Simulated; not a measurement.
# Molecular dynamics of Sr$_{4}$H$_{15}$O$_{12}$, charge -1

The input (input.yaml):

```yaml
accuracy: low
crystal:
  lattice:
    - [-3.664073, -6.621479, 0.0]
    - [3.664073, -6.621479, 0.0]
    - [-0.002558, 0.0, 6.122743]
  atoms:
    - { symbol: Sr, position: [0.6249534, 0.6240677, 0.370138] }
    - { symbol: Sr, position: [0.3740677, 0.3749534, 0.629862] }
    - { symbol: H, position: [0.692152, 0.4802647, 0.87852] }
    - { symbol: H, position: [0.9820897, 0.1891885, 0.8786144] }
    - { symbol: H, position: [0.9391885, 0.7320897, 0.1213856] }
    - { symbol: H, position: [0.9538978, 0.4485259, 0.0308269] }
    - { symbol: H, position: [0.1985259, 0.7038978, 0.9691731] }
    - { symbol: H, position: [0.9484962, 0.4497986, 0.7051582] }
    - { symbol: H, position: [0.1997986, 0.6984962, 0.2948418] }
    - { symbol: O, position: [0.5633619, 0.5607216, 0.7862093] }
    - { symbol: O, position: [0.3107216, 0.3133619, 0.2137907] }
    - { symbol: O, position: [0.8799501, 0.378273, 0.056767] }
    - { symbol: O, position: [0.128273, 0.6299501, 0.943233] }
    - { symbol: O, position: [0.9823686, 0.4822882, 0.5642916] }
    - { symbol: O, position: [0.2322882, 0.7323686, 0.4357084] }
    - { symbol: Sr, position: [0.1249534, 0.1240677, 0.370138] }
    - { symbol: Sr, position: [0.8740677, 0.8749534, 0.629862] }
    - { symbol: H, position: [0.192152, 0.9802647, 0.87852] }
    - { symbol: H, position: [0.4820897, 0.6891885, 0.8786144] }
    - { symbol: H, position: [0.7302647, 0.942152, 0.12148] }
    - { symbol: H, position: [0.4391885, 0.2320897, 0.1213856] }
    - { symbol: H, position: [0.4538978, 0.9485259, 0.0308269] }
    - { symbol: H, position: [0.6985259, 0.2038978, 0.9691731] }
    - { symbol: H, position: [0.4484962, 0.9497986, 0.7051582] }
    - { symbol: H, position: [0.6997986, 0.1984962, 0.2948418] }
    - { symbol: O, position: [0.0633619, 0.0607216, 0.7862093] }
    - { symbol: O, position: [0.8107216, 0.8133619, 0.2137907] }
    - { symbol: O, position: [0.3799501, 0.878273, 0.056767] }
    - { symbol: O, position: [0.628273, 0.1299501, 0.943233] }
    - { symbol: O, position: [0.4823686, 0.9822882, 0.5642916] }
    - { symbol: O, position: [0.7322882, 0.2323686, 0.4357084] }
total_charge: -1
basis:
  ecutwfc: 420.0
kpoints:
  mp_grid: { grid: [2, 2, 2] }
hamiltonian:
  xc: lda
scf:
  occupations: { method: fermi_dirac, width: 0.05 }
  lower_state_search: "off"
md:
  timestep: 2.0
  n_steps: 40
  ensemble: nvt_nose_hoover
  temperature: 500.0
  initial_velocities: maxwell_boltzmann
  seed: 159376
  nose_hoover: { tau: 100.0, chain_length: 3 }
```

Command:

```bash
$ dft run input.yaml --threads 1 --pin off --max-ram 3072MiB --backend cpu --events-out ev --progress --plain --runs-dir out
```

It starts from an unrelaxed structure (largest force component 1.21 eV/Å).

Output, in part (step lines):

```
md step     0: t =     0.00 fs  T =   500.0 K  F+E_penalty+E_count = -20688.01678194 eV  E_kin = 1.938900 eV  conserved = -20686.07788196 eV  (11 SCF iters)
md step     1: t =     2.00 fs  T =   456.4 K  F+E_penalty+E_count = -20687.73311982 eV  E_kin = 1.769641 eV  conserved = -20685.96349397 eV  (10 SCF iters)
md step     2: t =     4.00 fs  T =   435.6 K  F+E_penalty+E_count = -20687.68388027 eV  E_kin = 1.689196 eV  conserved = -20685.99482671 eV  (9 SCF iters)
md step     3: t =     6.00 fs  T =   411.1 K  F+E_penalty+E_count = -20687.59794204 eV  E_kin = 1.594308 eV  conserved = -20686.00406767 eV  (9 SCF iters)
md step     4: t =     8.00 fs  T =   404.6 K  F+E_penalty+E_count = -20687.57351471 eV  E_kin = 1.568879 eV  conserved = -20686.00556898 eV  (9 SCF iters)
md step     5: t =    10.00 fs  T =   398.1 K  F+E_penalty+E_count = -20687.51912810 eV  E_kin = 1.543920 eV  conserved = -20685.97687261 eV  (9 SCF iters)
md step     6: t =    12.00 fs  T =   389.1 K  F+E_penalty+E_count = -20687.47607802 eV  E_kin = 1.508983 eV  conserved = -20685.96972795 eV  (9 SCF iters)
md step     7: t =    14.00 fs  T =   406.0 K  F+E_penalty+E_count = -20687.61859709 eV  E_kin = 1.574507 eV  conserved = -20686.04797125 eV  (9 SCF iters)
md step     8: t =    16.00 fs  T =   358.2 K  F+E_penalty+E_count = -20687.28052343 eV  E_kin = 1.389143 eV  conserved = -20685.89670122 eV  (9 SCF iters)
md step     9: t =    18.00 fs  T =   409.4 K  F+E_penalty+E_count = -20687.60783553 eV  E_kin = 1.587531 eV  conserved = -20686.02739262 eV  (10 SCF iters)
md step    10: t =    20.00 fs  T =   383.5 K  F+E_penalty+E_count = -20687.40641355 eV  E_kin = 1.487187 eV  conserved = -20685.92838766 eV  (10 SCF iters)
md step    11: t =    22.00 fs  T =   413.8 K  F+E_penalty+E_count = -20687.61929965 eV  E_kin = 1.604473 eV  conserved = -20686.02635660 eV  (10 SCF iters)
md step    12: t =    24.00 fs  T =   366.8 K  F+E_penalty+E_count = -20687.33638808 eV  E_kin = 1.422375 eV  conserved = -20685.92809810 eV  (9 SCF iters)
md step    13: t =    26.00 fs  T =   403.9 K  F+E_penalty+E_count = -20687.57065911 eV  E_kin = 1.566429 eV  conserved = -20686.02115123 eV  (10 SCF iters)
md step    14: t =    28.00 fs  T =   395.7 K  F+E_penalty+E_count = -20687.48603698 eV  E_kin = 1.534412 eV  conserved = -20685.97175203 eV  (10 SCF iters)
md step    15: t =    30.00 fs  T =   367.8 K  F+E_penalty+E_count = -20687.37776099 eV  E_kin = 1.426108 eV  conserved = -20685.97510896 eV  (10 SCF iters)
md step    16: t =    32.00 fs  T =   377.2 K  F+E_penalty+E_count = -20687.45224491 eV  E_kin = 1.462655 eV  conserved = -20686.01661122 eV  (9 SCF iters)
md step    17: t =    34.00 fs  T =   351.3 K  F+E_penalty+E_count = -20687.25225442 eV  E_kin = 1.362138 eV  conserved = -20685.92092974 eV  (9 SCF iters)
md step    18: t =    36.00 fs  T =   362.5 K  F+E_penalty+E_count = -20687.37579100 eV  E_kin = 1.405857 eV  conserved = -20686.00481045 eV  (10 SCF iters)
md step    19: t =    38.00 fs  T =   339.3 K  F+E_penalty+E_count = -20687.23286542 eV  E_kin = 1.315803 eV  conserved = -20685.95626567 eV  (9 SCF iters)
md step    20: t =    40.00 fs  T =   368.7 K  F+E_penalty+E_count = -20687.36842443 eV  E_kin = 1.429684 eV  conserved = -20685.98268365 eV  (9 SCF iters)
md step    21: t =    42.00 fs  T =   347.0 K  F+E_penalty+E_count = -20687.28126318 eV  E_kin = 1.345501 eV  conserved = -20685.98482978 eV  (9 SCF iters)
md step    22: t =    44.00 fs  T =   318.0 K  F+E_penalty+E_count = -20687.18058738 eV  E_kin = 1.233064 eV  conserved = -20686.00170218 eV  (10 SCF iters)
md step    23: t =    46.00 fs  T =   307.9 K  F+E_penalty+E_count = -20687.10818312 eV  E_kin = 1.193870 eV  conserved = -20685.97368982 eV  (9 SCF iters)
md step    24: t =    48.00 fs  T =   317.9 K  F+E_penalty+E_count = -20687.15245387 eV  E_kin = 1.232572 eV  conserved = -20685.98486572 eV  (10 SCF iters)
md step    25: t =    50.00 fs  T =   326.6 K  F+E_penalty+E_count = -20687.20217201 eV  E_kin = 1.266300 eV  conserved = -20686.00703634 eV  (10 SCF iters)
md step    26: t =    52.00 fs  T =   334.9 K  F+E_penalty+E_count = -20687.21204792 eV  E_kin = 1.298513 eV  conserved = -20685.99144454 eV  (10 SCF iters)
md step    27: t =    54.00 fs  T =   316.3 K  F+E_penalty+E_count = -20687.10523720 eV  E_kin = 1.226394 eV  conserved = -20685.96377777 eV  (10 SCF iters)
md step    28: t =    56.00 fs  T =   305.9 K  F+E_penalty+E_count = -20687.04023116 eV  E_kin = 1.186201 eV  conserved = -20685.94607651 eV  (10 SCF iters)
md step    29: t =    58.00 fs  T =   377.4 K  F+E_penalty+E_count = -20687.39700790 eV  E_kin = 1.463323 eV  conserved = -20686.03399271 eV  (10 SCF iters)
md step    30: t =    60.00 fs  T =   351.9 K  F+E_penalty+E_count = -20687.14974875 eV  E_kin = 1.364593 eV  conserved = -20685.89462691 eV  (10 SCF iters)
md step    31: t =    62.00 fs  T =   373.3 K  F+E_penalty+E_count = -20687.30207703 eV  E_kin = 1.447717 eV  conserved = -20685.97332080 eV  (10 SCF iters)
md step    32: t =    64.00 fs  T =   351.0 K  F+E_penalty+E_count = -20687.17781464 eV  E_kin = 1.361147 eV  conserved = -20685.94544502 eV  (10 SCF iters)
md step    33: t =    66.00 fs  T =   361.6 K  F+E_penalty+E_count = -20687.22565311 eV  E_kin = 1.402296 eV  conserved = -20685.96215747 eV  (9 SCF iters)
md step    34: t =    68.00 fs  T =   358.0 K  F+E_penalty+E_count = -20687.14235798 eV  E_kin = 1.388105 eV  conserved = -20685.90352247 eV  (9 SCF iters)
md step    35: t =    70.00 fs  T =   377.1 K  F+E_penalty+E_count = -20687.28357772 eV  E_kin = 1.462408 eV  conserved = -20685.98148146 eV  (9 SCF iters)
md step    36: t =    72.00 fs  T =   355.2 K  F+E_penalty+E_count = -20687.14978663 eV  E_kin = 1.377205 eV  conserved = -20685.94420084 eV  (10 SCF iters)
md step    37: t =    74.00 fs  T =   352.9 K  F+E_penalty+E_count = -20687.14962973 eV  E_kin = 1.368438 eV  conserved = -20685.96406658 eV  (10 SCF iters)
md step    38: t =    76.00 fs  T =   316.7 K  F+E_penalty+E_count = -20686.93929480 eV  E_kin = 1.228006 eV  conserved = -20685.90511568 eV  (10 SCF iters)
md step    39: t =    78.00 fs  T =   368.0 K  F+E_penalty+E_count = -20687.24777463 eV  E_kin = 1.427122 eV  conserved = -20686.02603385 eV  (10 SCF iters)
md step    40: t =    80.00 fs  T =   380.6 K  F+E_penalty+E_count = -20687.23169057 eV  E_kin = 1.475912 eV  conserved = -20685.97406924 eV  (10 SCF iters)
```

The run went to its last step. The conserved energy wandered by up to 5.9 meV per atom (net 3.3 meV per atom), which is poor conservation. The mean temperature of the second half is 31 % below the set value. A step of 2 fs is long for free X–H stretches (periods near 10 fs) and can bias their spread and the temperature. A run of 0.08 ps of so small a system gives no equilibrium averages. Limits of this set-up: low accuracy level, charged cell in a uniform background, uncorrected.

Mean squared displacements from the first frame to the last, about the centre of mass: Sr 0.03 Å², H 0.20 Å², O 0.07 Å².

Last frame:

```xyz
31
Lattice="-3.6641 -6.6215 0.0000 3.6641 -6.6215 0.0000 -0.0026 0.0000 6.1227" Properties=species:S:1:pos:R:3
Sr -0.026 -8.482 2.267
Sr 0.051 -4.871 3.769
H -0.693 -7.596 5.501
H -2.904 -7.569 5.121
H -0.831 -11.248 0.551
H -1.475 -9.350 0.310
H 1.836 -6.133 5.722
H -1.759 -9.374 4.501
H 1.656 -5.814 1.561
O 0.121 -7.478 4.930
O -0.074 -3.660 1.627
O -1.718 -8.440 0.340
O 1.724 -5.161 5.793
O -1.695 -9.662 3.561
O 1.771 -6.206 2.491
Sr -0.026 -1.473 2.304
Sr -0.065 -11.669 3.930
H 2.888 -7.840 5.401
H 0.763 -7.953 5.516
H 0.849 -11.160 0.524
H 0.057 -3.947 0.746
H 2.283 -9.237 0.533
H -1.135 -5.651 6.407
H 1.550 -9.258 4.561
H -1.781 -5.837 1.688
O -0.080 -0.894 4.645
O -0.026 -10.778 0.987
O 1.973 -8.402 0.185
O -1.727 -5.191 5.820
O 1.681 -9.579 3.629
O -1.768 -6.420 2.569
```

Time of the run: 7.5 min on 1 thread of Arm Neoverse V2 (shared host), peak memory 0.63 GiB.
